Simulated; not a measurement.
# TiHCl (triplet): correlated methods under varied settings at a displaced geometry (v2), part 2 of 2

Gaussian basis; the settings change from run to run. Earlier steps stand in the parts before.

## Step 5: MRCISD+Q(relaxed)(4,4)/STO-3G

File in.yaml:

```yaml
crystal:
  periodic: [false, false, false]
  atoms:
    - {symbol: Ti, position_ang: [0.084376, 0.005225, 0.144898]}
    - {symbol: Cl, position_ang: [-0.080498, 0.013599, -2.098409]}
    - {symbol: H, position_ang: [-0.003878, -0.018825, 1.953511]}
basis:
  gaussian: {orbitals: STO-3G}
magnetization: {spin_polarized: false, initial_magnetization: 2}
correlation: {method: fic_mrcisd_q_relaxed, electrons: outside_noble_gas, active_space: {window: {electrons: 4, orbitals: 4}, states: [{multiplicity: 3, weights: [0.5, 1, 1]}, {multiplicity: 5, weights: [1]}]}}
accuracy: high
scf: {lower_state_search: off}
```

The run is started by

```sh
dft run in.yaml --threads 1 --pin off --events-out ev --progress --plain --max-ram 2393MiB
```

Log:

```text
Functional definition: HF
  name "HF"
  cite "Fock, Z. Phys. 61, 126 (1930) doi:10.1007/BF01340294"
  parent pbe
  exchange = exact_x
  correlation = 0
these checks for a lower state are left out or cut short: stability, starts, cluster_reference, orbital_swaps, neighbouring_geometries, increment
542 factors; integrals over basis functions are off by at most 1.4e-8 eV
mean field evaluation 1: about -35233.0879 eV, gradient 1.8e1 eV
mean field evaluation 2: about -35233.1529 eV, gradient 1.8e1 eV
mean field evaluation 4: about -35235.3296 eV, gradient 1.2e0 eV
mean field evaluation 8: about -35235.3237 eV, gradient 5.5e-1 eV
mean field evaluation 16: about -35236.6398 eV, gradient 1.0e-3 eV
mean field -35236.63983387 eV, -1294.9226296423 hartree, gradient 1.9e-8 eV, S^2 2.000000; 0 other end points of the search recorded, 0 dependent functions left out
[... 1 line left out ...]
state -35236.06628756 eV, -1294.9015522044 hartree
state -35236.04618611 eV, -1294.9008134895 hartree
state -35234.22086076 eV, -1294.8337340203 hartree
contracted CI cycle   1: correlation 0.00000000 eV, 0.0000000000 hartree, residual 6.16e0 eV
contracted CI cycle   2: correlation -1.29798904 eV, -0.0477002175 hartree, residual 2.00e0 eV
contracted CI cycle   3: correlation -1.45135546 eV, -0.0533363295 hartree, residual 8.57e-1 eV
contracted CI cycle   4: correlation -1.50680553 eV, -0.0553740818 hartree, residual 6.51e-1 eV
contracted CI cycle   5: correlation -1.53974107 eV, -0.0565844406 hartree, residual 4.44e-1 eV
contracted CI cycle   6: correlation -1.54719935 eV, -0.0568585274 hartree, residual 2.22e-1 eV
contracted CI cycle   7: correlation -1.54955389 eV, -0.0569450550 hartree, residual 1.18e-1 eV
contracted CI cycle   8: correlation -1.55016691 eV, -0.0569675834 hartree, residual 6.25e-2 eV
contracted CI cycle   9: correlation -1.55032898 eV, -0.0569735392 hartree, residual 2.71e-2 eV
contracted CI cycle  10: correlation -1.55036238 eV, -0.0569747666 hartree, residual 1.52e-2 eV
contracted CI cycle  11: correlation -1.55037186 eV, -0.0569751149 hartree, residual 7.25e-3 eV
contracted CI cycle  12: correlation -1.55037407 eV, -0.0569751962 hartree, residual 3.62e-3 eV
contracted CI cycle  13: correlation -1.55037463 eV, -0.0569752169 hartree, residual 1.76e-3 eV
contracted CI cycle  14: correlation -1.55037478 eV, -0.0569752224 hartree, residual 9.65e-4 eV
contracted CI cycle  15: correlation -1.55037482 eV, -0.0569752237 hartree, residual 4.98e-4 eV
contracted CI cycle  16: correlation -1.55037483 eV, -0.0569752240 hartree, residual 2.42e-4 eV
contracted CI cycle  17: correlation -1.55037483 eV, -0.0569752241 hartree, residual 1.16e-4 eV
contracted CI cycle  18: correlation -1.55037483 eV, -0.0569752242 hartree, residual 5.40e-5 eV
contracted CI cycle  19: correlation -1.55037483 eV, -0.0569752242 hartree, residual 2.38e-5 eV
contracted CI cycle  20: correlation -1.55037483 eV, -0.0569752242 hartree, residual 9.00e-6 eV
contracted CI cycle  21: correlation -1.55037483 eV, -0.0569752242 hartree, residual 3.38e-6 eV
state -35236.06628756 eV, -1294.9015522044 hartree; corrected -35237.89449981 eV, -1294.9687377652 hartree
contracted CI cycle   1: correlation -0.00000000 eV, -0.0000000000 hartree, residual 6.18e0 eV
contracted CI cycle   2: correlation -1.30950068 eV, -0.0481232626 hartree, residual 1.99e0 eV
contracted CI cycle   3: correlation -1.46230575 eV, -0.0537387450 hartree, residual 8.64e-1 eV
contracted CI cycle   4: correlation -1.51915876 eV, -0.0558280546 hartree, residual 6.67e-1 eV
contracted CI cycle   5: correlation -1.55378129 eV, -0.0571004094 hartree, residual 4.54e-1 eV
contracted CI cycle   6: correlation -1.56149288 eV, -0.0573838048 hartree, residual 2.28e-1 eV
contracted CI cycle   7: correlation -1.56389485 eV, -0.0574720757 hartree, residual 1.18e-1 eV
contracted CI cycle   8: correlation -1.56452722 eV, -0.0574953147 hartree, residual 6.42e-2 eV
contracted CI cycle   9: correlation -1.56469610 eV, -0.0575015210 hartree, residual 2.83e-2 eV
[... 165 lines left out ...]
contracted CI cycle   1: correlation 0.00000000 eV, 0.0000000000 hartree, residual 5.85e0 eV
contracted CI cycle   2: correlation -1.22319148 eV, -0.0449514579 hartree, residual 2.20e0 eV
contracted CI cycle   3: correlation -1.46729946 eV, -0.0539222605 hartree, residual 1.14e0 eV
contracted CI cycle   4: correlation -1.60983325 eV, -0.0591602806 hartree, residual 1.16e0 eV
contracted CI cycle   5: correlation -1.67353345 eV, -0.0615012199 hartree, residual 5.38e-1 eV
contracted CI cycle   6: correlation -1.68754430 eV, -0.0620161091 hartree, residual 3.46e-1 eV
contracted CI cycle   7: correlation -1.69322265 eV, -0.0622247845 hartree, residual 2.16e-1 eV
contracted CI cycle   8: correlation -1.69601653 eV, -0.0623274580 hartree, residual 1.58e-1 eV
contracted CI cycle   9: correlation -1.69706732 eV, -0.0623660736 hartree, residual 8.93e-2 eV
contracted CI cycle  10: correlation -1.69742533 eV, -0.0623792303 hartree, residual 4.72e-2 eV
contracted CI cycle  11: correlation -1.69750807 eV, -0.0623822708 hartree, residual 2.68e-2 eV
contracted CI cycle  12: correlation -1.69755502 eV, -0.0623839964 hartree, residual 2.44e-2 eV
contracted CI cycle  13: correlation -1.69760050 eV, -0.0623856678 hartree, residual 2.95e-2 eV
contracted CI cycle  14: correlation -1.69767256 eV, -0.0623883158 hartree, residual 3.07e-2 eV
contracted CI cycle  15: correlation -1.69771277 eV, -0.0623897934 hartree, residual 1.61e-2 eV
contracted CI cycle  16: correlation -1.69772702 eV, -0.0623903172 hartree, residual 1.09e-2 eV
contracted CI cycle  17: correlation -1.69773451 eV, -0.0623905923 hartree, residual 9.29e-3 eV
contracted CI cycle  18: correlation -1.69774012 eV, -0.0623907988 hartree, residual 6.85e-3 eV
contracted CI cycle  19: correlation -1.69774281 eV, -0.0623908975 hartree, residual 5.25e-3 eV
contracted CI cycle  20: correlation -1.69774478 eV, -0.0623909699 hartree, residual 4.93e-3 eV
contracted CI cycle  21: correlation -1.69774610 eV, -0.0623910182 hartree, residual 3.08e-3 eV
contracted CI cycle  22: correlation -1.69774651 eV, -0.0623910334 hartree, residual 1.75e-3 eV
contracted CI cycle  23: correlation -1.69774664 eV, -0.0623910382 hartree, residual 1.16e-3 eV
contracted CI cycle  24: correlation -1.69774671 eV, -0.0623910407 hartree, residual 8.93e-4 eV
contracted CI cycle  25: correlation -1.69774675 eV, -0.0623910422 hartree, residual 6.87e-4 eV
contracted CI cycle  26: correlation -1.69774677 eV, -0.0623910430 hartree, residual 3.82e-4 eV
contracted CI cycle  27: correlation -1.69774678 eV, -0.0623910432 hartree, residual 2.45e-4 eV
contracted CI cycle  28: correlation -1.69774678 eV, -0.0623910433 hartree, residual 1.58e-4 eV
contracted CI cycle  29: correlation -1.69774678 eV, -0.0623910434 hartree, residual 7.18e-5 eV
contracted CI cycle  30: correlation -1.69774678 eV, -0.0623910434 hartree, residual 3.67e-5 eV
contracted CI cycle  31: correlation -1.69774678 eV, -0.0623910434 hartree, residual 1.93e-5 eV
contracted CI cycle  32: correlation -1.69774678 eV, -0.0623910434 hartree, residual 1.23e-5 eV
contracted CI cycle  33: correlation -1.69774678 eV, -0.0623910434 hartree, residual 8.34e-6 eV
contracted CI cycle  34: correlation -1.69774678 eV, -0.0623910434 hartree, residual 4.72e-6 eV
contracted CI cycle  35: correlation -1.69774678 eV, -0.0623910434 hartree, residual 3.19e-6 eV
contracted CI cycle  36: correlation -1.69774678 eV, -0.0623910434 hartree, residual 2.06e-6 eV
contracted CI cycle  37: correlation -1.69774678 eV, -0.0623910434 hartree, residual 1.23e-6 eV
contracted CI cycle  38: correlation -1.69774678 eV, -0.0623910434 hartree, residual 8.34e-7 eV
contracted CI cycle  39: correlation -1.69774678 eV, -0.0623910434 hartree, residual 7.25e-7 eV
contracted CI cycle  40: correlation -1.69774678 eV, -0.0623910434 hartree, residual 5.89e-7 eV
contracted CI cycle  41: correlation -1.69774678 eV, -0.0623910434 hartree, residual 4.56e-7 eV
contracted CI cycle  42: correlation -1.69774678 eV, -0.0623910434 hartree, residual 3.87e-7 eV
contracted CI cycle  43: correlation -1.69774678 eV, -0.0623910434 hartree, residual 4.06e-7 eV
contracted CI cycle  44: correlation -1.69774678 eV, -0.0623910434 hartree, residual 3.48e-7 eV
contracted CI cycle  45: correlation -1.69774678 eV, -0.0623910434 hartree, residual 2.82e-7 eV
contracted CI cycle  46: correlation -1.69774678 eV, -0.0623910434 hartree, residual 1.89e-7 eV
state -35230.24608027 eV, -1294.6876635314 hartree; corrected -35232.57300075 eV, -1294.7731762819 hartree
an earlier search ended where averaged states of different weights were degenerate, so these states were given the mean of their weights and the orbitals were optimised with it; in the result, neighbours among these states lie up to 2.0e-2 eV apart
Total energy: -35235.65702606 eV, -1294.8865121217 hartree
Checks for a lower state left out: stability, starts, cluster_reference, orbital_swaps, neighbouring_geometries, increment
```

Wall time 12 s (1 thread of Arm Neoverse V1, shared host).

From the report: 18 determinants; active occupations (of the averaged states) 1.71, 0.79, 0.79, 0.72.

## Step 6: All runs side by side

 † marks a result that the program doubts.

```csv
level,correlated,functions,energy (eV),time
"MRCISD+Q(10,6)/STO-3G (mean of several states) †",all,28,-35236.7371,29 s
MP2 on UHF/def2-SVP,outside noble gas,54,-35605.6383,31 s
HF (ROHF)/def2-SVP,,54,-35600.6566,22 s
"MRCISD+Q(relaxed)(4,4)/STO-3G (mean of several states)",outside noble gas,28,-35235.6570,12 s
```

## Step 7: Results

The summary covers parts 1 to 2.

| quantity | value |
| --- | --- |
| runs | 4 |
| quickest | MRCISD+Q(relaxed)(4,4)/STO-3G (mean of several states), 12 s |
| slowest | MP2 on UHF/def2-SVP, 31 s |

What this shows: Total energies in different bases, with other cores or another treatment of relativity can't be set against each other. MP2 on UHF/def2-SVP took 3 times as long as MRCISD+Q(relaxed)(4,4)/STO-3G (mean of several states); the jobs differ in more than the method.
